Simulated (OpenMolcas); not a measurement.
# Ni²⁺ among point charges: CASSCF levels and susceptibility

How does a field of 6 point charges split the states of Ni²⁺, and what χT follows?

Program: OpenMolcas 26.06. Level of theory: state-averaged CASSCF, spin-orbit coupling by RASSI with atomic mean-field integrals. These are calculated values, not measurements, unless marked.

1 further run of the same task is left out (it didn't finish).

## 1. The atom as given

| Item | Value |
| --- | --- |
| Species | Ni²⁺ (nickel, Z = 28, 26 electrons) |
| Basis | ANO-RCC-VDZP [5s4p2d1f], 34 functions |
| Scalar Hamiltonian | DKH2, point nucleus |
| Inactive shells | 1s 2s 2p 3s 3p |
| Active space | 8 electrons in 5 orbitals (3d) |
| Some configurations of this space | 3d⁸ |
| Orbitals | optimised for each spin and parity, averaged over all roots |

The outer shells:

3d8
```
3d [↑↓][↑↓][↑↓][↑ ][↑ ]
```

The ion sits among 6 point charges of -2.2 e arranged as a tetragonal octahedron (D4h), 1.58 Å from the ion, with the axial distance 1.596 Å. The active orbitals were held to one l.

The work runs as a chain of OpenMolcas steps in one folder; each step below is one input file. Labels, J, g values, rates, χT and fits are worked out afterwards by a script from the matrices that RASSI stores. The input lists half of the charges; inversion (Group=XYZ) makes the rest.

## 2. One- and two-electron integrals

a.inp reads:

```
&GATEWAY
Coord
1

Ni 0.0 0.0 0.0
Basis=ANO-RCC-VDZP
Group=XYZ
NoMove
AngMom=0.0 0.0 0.0
AMFI
XField
3 Angstrom 0
1.580000 0.000000 0.000000 -2.200000
0.000000 1.580000 0.000000 -2.200000
0.000000 0.000000 1.595800 -2.200000
&SEWARD
```

Launch:

```console
> OMP_NUM_THREADS=1 MOLCAS_MEM=1689 MOLCAS_PROJECT=a pymolcas a.inp > a.log
```

The program printed:

```text
Basis set label: NI.ANO-RCC...5S4P2D1F.

      Electronic valence basis set:
      ------------------
      Associated Effective Charge  28.000000 au
      Associated Actual Charge     28.000000 au
      Nuclear Model: Point charge

      Shell  nPrim  nBasis  Cartesian Spherical Contaminant
         s      21       5        X
         p      15       4        X
         d      10       2                 X
         f       6       1                 X
                  Relativistic Douglas-Kroll-Hess integrals:
                    - DKH order of Hamiltonian: 2
                    - DKH order of Properties : 0
                  Atomic mean-field integrals
```

## 3. Reference wave functions, triplets of even parity, 10 roots

a.inp reads:

```
&RASSCF
FileOrb=start.orb
Symmetry=1
Spin=3
nActEl=8 0 0
Inactive=3 6
Ras2=5 0
CIRoot=10 10 1
SDav=10
CIMx=300
Iter=120 100
PrWF=0.3
OrbListing=Nothing
MaxOrb=0
SupSym
1
10 4 5 6 7 8 11 12 13 14 15
0
>>> COPY $Project.JobIph JOB001
```

start.orb holds the contracted functions of the basis, ordered by shell, or the orbitals of the step before.

The program printed (excerpt; [...] marks lines left out):

```text
[...]
      Number of active orbitals                  5
[...]
      Spin quantum number                      1.0
[...]
      Active orbitals                            5   0
[...]
      Number of CSFs                            10
      Number of root(s) required                10
[...]
      Convergence after 45 iterations
[...]
      Natural orbitals and occupation numbers for root  1
      sym 1:   2.000000   2.000000   1.000000   2.000000   1.000000
      Natural orbitals and occupation numbers for root  2
      sym 1:   1.182793   2.000000   1.817207   1.817207   1.182793
      Natural orbitals and occupation numbers for root  3
      sym 1:   2.000000   1.817207   1.817207   1.182793   1.182793
::    RASSCF root number  1 Total energy:  -1527.13306990
::    RASSCF root number  2 Total energy:  -1527.07626430
::    RASSCF root number  3 Total energy:  -1527.07626430
[...]
::    RASSCF root number  7 Total energy:  -1527.03621172
::    RASSCF root number  8 Total energy:  -1526.96863171
::    RASSCF root number  9 Total energy:  -1526.96769754
::    RASSCF root number 10 Total energy:  -1526.96769754
```

## 4. CASSCF: singlets of even parity, 15 roots

a.inp reads:

```
&RASSCF
FileOrb=start.orb
Symmetry=1
Spin=1
nActEl=8 0 0
Inactive=3 6
Ras2=5 0
CIRoot=15 15 1
SDav=15
CIMx=300
Iter=120 100
PrWF=0.3
OrbListing=Nothing
MaxOrb=0
SupSym
1
10 4 5 6 7 8 11 12 13 14 15
0
>>> COPY $Project.JobIph JOB002
```

Launch:

```console
> OMP_NUM_THREADS=1 MOLCAS_MEM=1689 MOLCAS_PROJECT=a pymolcas a.inp > a.log
```

The program printed (excerpt; [...] marks lines left out):

```text
[...]
      Number of active orbitals                  5
[...]
      Spin quantum number                      0.0
[...]
      Active orbitals                            5   0
[...]
      Number of CSFs                            15
      Number of root(s) required                15
[...]
      Convergence after  8 iterations
[...]
      Natural orbitals and occupation numbers for root  1
      sym 1:   1.987301   1.120974   0.939732   1.987301   1.964692
      Natural orbitals and occupation numbers for root  2
      sym 1:   1.970913   1.029087   1.029087   1.970913   2.000000
      Natural orbitals and occupation numbers for root  3
      sym 1:   1.727450   1.272550   1.272550   1.727450   2.000000
::    RASSCF root number  1 Total energy:  -1527.04104674
::    RASSCF root number  2 Total energy:  -1527.04082152
::    RASSCF root number  3 Total energy:  -1526.99242380
[...]
::    RASSCF root number 12 Total energy:  -1526.92032184
::    RASSCF root number 13 Total energy:  -1526.92032184
::    RASSCF root number 14 Total energy:  -1526.91850720
::    RASSCF root number 15 Total energy:  -1526.77549644
```

## 5. State interaction with spin-orbit coupling

a.inp reads:

```
&RASSI
NrOfJobIphs=2 10 15
1 2 3 4 5 6 7 8 9 10
1 2 3 4 5 6 7 8 9 10 11 12 13 14 15
IphNames
JOB001
JOB002
EJob
SpinOrbit
DIPRint=1.0
SOCoupling=1000.0
Subsets=2
Property=9
'ANGMOM' 1 'ANGMOM' 2 'ANGMOM' 3 'MLTPL  1' 1 'MLTPL  1' 2 'MLTPL  1' 3
'AMFI' 1 'AMFI' 2 'AMFI' 3
SOProperty=3
'ANGMOM' 1 'ANGMOM' 2 'ANGMOM' 3
```

The program printed (excerpt; [...] marks lines left out):

```text
SPIN-FREE ENERGIES:
  (Shifted by EMIN (a.u.) =      -1527.1330699021)
 SF State       Relative EMIN(au)   Rel lowest level(eV)    D:o, cm**(-1)      L_eff
     1             0.0000000000        0.0000000000              0.0000         3.0
     2             0.0568055983        1.5457590776          12467.3878         3.0
     3             0.0568055983        1.5457590776          12467.3878         3.0
     4             0.0576541966        1.5688506132          12653.6336         3.0
    11             0.0920231581        2.5040776999          20196.7487         2.6
    12             0.0922483822        2.5102063587          20246.1797         2.6
     5             0.0951324881        2.5886868792          20879.1678         2.8
     7             0.0968581777        2.6356452846          21257.9128         2.8
     6             0.0968581777        2.6356452846          21257.9128         2.8
    13             0.1406460998        3.8271753467          30868.2509         2.4
[...]
Eigenvalues of complex Hamiltonian:
   -----------------------------------
  (Shifted by EMIN (a.u.) =      -1527.1330699021)
 SO State       Relative EMIN(au)   Rel lowest level(eV)    D:o, cm**(-1)     J-value
     1            -0.0003987224        0.0000000000              0.0000         2.8
     2            -0.0003975553        0.0000317589              0.2562         2.6
     3            -0.0003975553        0.0000317589              0.2562         2.6
     4             0.0550876227        1.5098603673          12177.8451         2.6
     5             0.0557017521        1.5265716799          12312.6310         2.4
     6             0.0558320720        1.5301178646          12341.2329         3.0
     7             0.0562290422        1.5409199741          12428.3578         2.9
     8             0.0562290422        1.5409199741          12428.3578         2.9
     9             0.0576778850        1.5803449958          12746.3420         2.4
    10             0.0579999198        1.5891080082          12817.0205         2.4
    11             0.0579999198        1.5891080082          12817.0205         2.4
[...]
```

These steps took 6.5 s in all on 1 thread of Arm Neoverse V2, shared host.

States without spin-orbit coupling:

| state | degeneracy | E (cm-1) | free-ion L (%) |
| --- | --- | --- | --- |
| 3B1 | 1 | 0 | F (100) |
| 3E | 2 | 12467 | F (100) |
| 3B2 | 1 | 12654 | F (100) |
| 1A1 | 1 | 20197 | D (74) |
| 1B1 | 1 | 20246 | D (73) |
| 3A2 | 1 | 20879 | F (85) |
| 3E | 2 | 21258 | F (88) |
| 1E | 2 | 30868 | D (83) |
| 1B2 | 1 | 31074 | D (83) |
| 1A1 | 1 | 33229 | G (94) |
| 3A2 | 1 | 36090 | P (85) |
| 3E | 2 | 36295 | P (88) |
| 1A2 | 1 | 36699 | G (100) |
| 1E | 2 | 37698 | G (100) |
| 1A1 | 1 | 46053 | G (74) |
| 1B1 | 1 | 46592 | G (73) |
| 1E | 2 | 46693 | G (83) |
| 1B2 | 1 | 47091 | G (83) |
| 1A1 | 1 | 78478 | S (95) |

With spin-orbit coupling:

| E (cm-1) | Degeneracy | Label | 2S+1 | g |
| --- | --- | --- | --- | --- |
| 0.0 | 1 | B2 | 3 |  |
| 0.3 | 2 | E | 3 | 0.00 0.00 4.42 |
| 12178 | 1 | A1 | 3 |  |
| 12313 | 1 | A2 | 3 |  |
| 12341 | 1 | B1 | 3 |  |
| 12428 | 2 | E | 3 | 0.00 0.00 1.72 |
| 12746 | 1 | B2 | 3 |  |
| 12817 | 2 | E | 3 | 0.00 0.00 2.99 |
| 12942 | 1 | B1 | 3 |  |
| 19831 | 1 | A1 | 1 |  |
| 19980 | 1 | B1 | 1 |  |
| 20376 | 1 | A1 | 3 |  |
| 20731 | 2 | E | 3 | 0.00 0.00 1.92 |
| 21001 | 1 | A2 | 3 |  |
| 21634 | 2 | E | 3 | 0.00 0.00 0.16 |
| 21745 | 1 | B2 | 3 |  |
| 22075 | 1 | A1 | 3 |  |
| 22205 | 1 | B1 | 3 |  |
| 30783 | 2 | E | 1 | 0.00 0.00 0.81 |
| 30984 | 1 | B2 | 1 |  |
| 33349 | 1 | A1 | 1 |  |
| 36030 | 1 | A1 | 3 |  |
| 36170 | 1 | B1 | 3 |  |
| 36202 | 2 | E | 3 | 0.00 0.00 3.33 |

Principal g values are given for doublets only; a zero marks a field direction without first-order Zeeman splitting.

Powder χT (cm³ K/mol): 1.22 at 2 K, 1.22 at 5 K, 1.22 at 10 K, 1.22 at 20 K, 1.23 at 50 K, 1.24 at 100 K, 1.25 at 150 K, 1.25 at 200 K, 1.26 at 250 K, 1.27 at 300 K.

## 6. Summary of results

```
                                            quantity                            value
                                              method                           CASSCF
                              spin-free ground state  3B1, 1-fold in its orbital part
first state of the same spin within the active space                 3E at 12500 cm⁻¹
                                        lowest level                        1-fold B2
                                          next level                         0.3 cm⁻¹
                                         χT at 300 K                   1.27 cm³ K/mol
                           effective moment at 300 K                          3.19 μB
```

**Reading.** The spin-free ground state (3B1) comes to 100 % from free-ion F terms and keeps the highest spin of the shell. χT at 300 K is 1.27, against 1.00 cm³ K/mol for the spin alone, so orbital moment adds to it. The field of point charges can differ much from that of real complexes. Point charges carry no covalency, so the field is a model and not that of real ligands.
